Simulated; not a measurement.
# CH7N2Y: a short trajectory

What does CH7N2Y do in its first 25 fs with a Nosé-Hoover thermostat, with the temperature set to 700 K?

The runs use an electronic-structure code, Gaussian basis; r2SCAN/def2-SVP with rVV10 dispersion.

**1. Structure used throughout**

The structure was relaxed beforehand with PBE0-D4 in a triple-zeta def2 set. Y takes the def2 core potential; no spin-orbit term is included.

SMILES `[CH3][Y]([NH2])[NH2]`, 11 atoms, charge 0, spin multiplicity 1.

Atoms are counted from 1 here; the program's logs count them from 0.

Bond lengths: C1–Y2 2.378 Å, C1–H5 1.099 Å, C1–H6 1.099 Å, C1–H7 1.100 Å, Y2–N3 2.144 Å, Y2–N4 2.144 Å, N3–H8 1.013 Å, N3–H9 1.014 Å, N4–H10 1.014 Å, N4–H11 1.013 Å. Angles: Y2–C1–H5 113.4°, Y2–C1–H6 113.5°, Y2–C1–H7 111.8°, H5–C1–H6 106.3°, H5–C1–H7 105.5°, H6–C1–H7 105.6°, C1–Y2–N3 119.6°, C1–Y2–N4 119.6°, N3–Y2–N4 120.8°, Y2–N3–H8 127.8°, Y2–N3–H9 126.1°, H8–N3–H9 106.0°, Y2–N4–H10 126.2°, Y2–N4–H11 127.8°, H10–N4–H11 106.0°.

**2. Dynamics**

Input file in.yaml:

```yaml
crystal:
  periodic: [false, false, false]
  atoms:
    - {symbol: C, position_ang: [-1.202281, 1.695329, 0.090976]}
    - {symbol: Y, position_ang: [0.188165, -0.231017, -0.010025]}
    - {symbol: N, position_ang: [0.657100, -1.293422, 1.792033]}
    - {symbol: N, position_ang: [0.921364, -0.908414, -1.907624]}
    - {symbol: H, position_ang: [-0.961409, 2.447578, -0.673089]}
    - {symbol: H, position_ang: [-1.162903, 2.214503, 1.058552]}
    - {symbol: H, position_ang: [-2.261826, 1.443383, -0.067066]}
    - {symbol: H, position_ang: [1.221888, -2.128979, 1.891930]}
    - {symbol: H, position_ang: [0.348774, -1.050164, 2.727155]}
    - {symbol: H, position_ang: [0.744517, -0.474669, -2.807310]}
    - {symbol: H, position_ang: [1.506619, -1.714118, -2.095532]}
basis:
  gaussian: {orbitals: def2-SVP}
hamiltonian: {xc: {name: r2SCAN}, dispersion: rvv10}
md: {timestep: 0.5 fs, n_steps: 50, ensemble: nvt_nose_hoover, temperature: 700, initial_velocities: maxwell_boltzmann, seed: 462}
```

On the command line:

```bash
$ dft run in.yaml --threads 4 --pin off --events-out ev --progress --plain --max-ram 10444MiB
```

The log of the run, shortened:

```text
Functional definition: r2SCAN+rVV10
  name "r2SCAN+rVV10"
  cite "Furness, Kaplan, Ning, Perdew & Sun, J. Phys. Chem. Lett. 11, 8208 (2020) doi:10.1021/acs.jpclett.0c02405"
  cite "Furness, Kaplan, Ning, Perdew & Sun, J. Phys. Chem. Lett. 11, 9248 (2020) doi:10.1021/acs.jpclett.0c03077"
  cite "Vydrov & Van Voorhis, J. Chem. Phys. 133, 244103 (2010) doi:10.1063/1.3521275"
  cite "Sabatini, Gorni & de Gironcoli, Phys. Rev. B 87, 041108(R) (2013) doi:10.1103/PhysRevB.87.041108"
  cite "Ning et al., Phys. Rev. B 106, 075422 (2022) doi:10.1103/PhysRevB.106.075422"
  parent "r2scan"
[...]
1197 factors; their error is unknown
[...]
mean field -5168.70066671 eV, -189.9462460306 hartree, gradient 3.7e-5 eV, S^2 0.000000; 0 other end points of the search recorded, 0 dependent functions left out
[...]
reference -5168.70069303 eV, -189.9462469976 hartree; 19, 19 occupied and 89, 89 virtual orbitals, 1197 factors
md step     0: t =     0.00 fs  T =   700.0 K  F+E_penalty+E_count = -5168.70066671 eV  E_kin = 0.814338 eV  conserved = -5167.88632872 eV  (29 SCF iters)
[...]
md step    12: t =     6.00 fs  T =   411.2 K  F+E_penalty+E_count = -5168.36249457 eV  E_kin = 0.478393 eV  conserved = -5167.88439463 eV  (30 SCF iters)
[...]
md step    24: t =    12.00 fs  T =   413.5 K  F+E_penalty+E_count = -5168.36323750 eV  E_kin = 0.481016 eV  conserved = -5167.88410025 eV  (30 SCF iters)
[...]
md step    48: t =    24.00 fs  T =   345.7 K  F+E_penalty+E_count = -5168.27961709 eV  E_kin = 0.402147 eV  conserved = -5167.88505706 eV  (31 SCF iters)
[...]
md step    49: t =    24.50 fs  T =   341.4 K  F+E_penalty+E_count = -5168.27436077 eV  E_kin = 0.397142 eV  conserved = -5167.88523151 eV  (30 SCF iters)
[...]
md step    50: t =    25.00 fs  T =   329.7 K  F+E_penalty+E_count = -5168.26039291 eV  E_kin = 0.383498 eV  conserved = -5167.88533388 eV  (30 SCF iters)
Total energy: -5168.26042108 eV, -189.9300673020 hartree
Atom 0 at    -1.294990     1.739863     0.193875 Å, force     0.731790    -0.676611    -0.602530 eV/Å
Atom 1 at     0.181418    -0.224456    -0.026526 Å, force    -0.057416     0.034099    -0.308059 eV/Å
Atom 2 at     0.674679    -1.277960     1.797554 Å, force     0.412905    -0.708111     0.314825 eV/Å
Atom 3 at     0.996092    -1.002821    -1.920264 Å, force     0.568040    -0.227600    -0.364947 eV/Å
Atom 4 at    -1.099872     2.376751    -0.706698 Å, force    -0.058908    -0.115859     0.230086 eV/Å
Atom 5 at    -0.666551     2.162237     0.996422 Å, force     0.389227     0.303705     0.288763 eV/Å
Atom 6 at    -2.302770     1.993488     0.531992 Å, force    -0.431349    -0.197744    -0.032970 eV/Å
Atom 7 at     1.492032    -1.794630     2.240097 Å, force    -1.470696     0.736602    -0.635965 eV/Å
Atom 8 at    -0.194649    -1.553244     2.307123 Å, force     0.815915     0.172139     0.011056 eV/Å
Atom 9 at     0.954986    -0.684855    -2.899057 Å, force    -0.525852     0.465116     0.271790 eV/Å
Atom 10 at     1.669611    -1.774555    -2.107071 Å, force    -0.373657     0.214264     0.827952 eV/Å
Dipole moment:     0.310896    -0.248833    -0.049426 e Å
```


**3. Frames and traces**

Every 4 steps, with energies from the start:

| time (fs) | T (K) | potential (meV) | conserved (meV) | Y2–N4 (Å) |
| --- | --- | --- | --- | --- |
| 0.0 | 700 | 0.0 | 0.00 | 2.144 |
| 2.0 | 583 | 137.8 | 2.25 | 2.151 |
| 4.0 | 491 | 244.9 | 1.58 | 2.163 |
| 6.0 | 411 | 338.2 | 1.93 | 2.182 |
| 8.0 | 426 | 322.0 | 2.53 | 2.203 |
| 10.0 | 533 | 195.9 | -0.03 | 2.221 |
| 12.0 | 413 | 337.4 | 2.23 | 2.237 |
| 14.0 | 334 | 430.1 | 1.50 | 2.252 |
| 16.0 | 226 | 556.1 | 1.76 | 2.262 |
| 18.0 | 199 | 589.2 | 2.60 | 2.262 |
| 20.0 | 310 | 458.9 | 0.92 | 2.249 |
| 22.0 | 325 | 443.5 | 1.74 | 2.230 |
| 24.0 | 346 | 421.0 | 1.27 | 2.212 |

Positions (Å) and forces (eV/Å) at 25.0 fs:

```xyz
11

C    -1.295    1.740    0.194    0.732   -0.677   -0.603
Y     0.181   -0.224   -0.027   -0.057    0.034   -0.308
N     0.675   -1.278    1.798    0.413   -0.708    0.315
N     0.996   -1.003   -1.920    0.568   -0.228   -0.365
H    -1.100    2.377   -0.707   -0.059   -0.116    0.230
H    -0.667    2.162    0.996    0.389    0.304    0.289
H    -2.303    1.993    0.532   -0.431   -0.198   -0.033
H     1.492   -1.795    2.240   -1.471    0.737   -0.636
H    -0.195   -1.553    2.307    0.816    0.172    0.011
H     0.955   -0.685   -2.899   -0.526    0.465    0.272
H     1.670   -1.775   -2.107   -0.374    0.214    0.828
```

**4. Outcome**

| quantity | value |
| --- | --- |
| length | 50 steps of 0.5 fs |
| temperature, first and last frame | 700, 330 K |
| temperature, second half | mean 296 K, from 176 to 388 K |
| swing of the potential | 616 meV |
| largest change of the conserved energy | 3.20 meV |
| range of Y2–N4 | 2.144 to 2.264 Å |

In words: From 700 K at the start the temperature swings between 176 and 700 K: with 11 atoms it has no steady value yet; starting near a minimum, about half of the kinetic energy flows into the potential. The conserved energy moves by 3.20 meV, 0.5 % of the potential's swing, so the step is short enough for this stretch. Y2–N4 swings most, by 0.12 Å; no bond breaks. A run of 25 fs gives no averages.

A run of the calculation behind this (11 atoms in its input) took 3.9 min on 4 threads of Arm Neoverse V1. The host was shared, and the program was a development build.
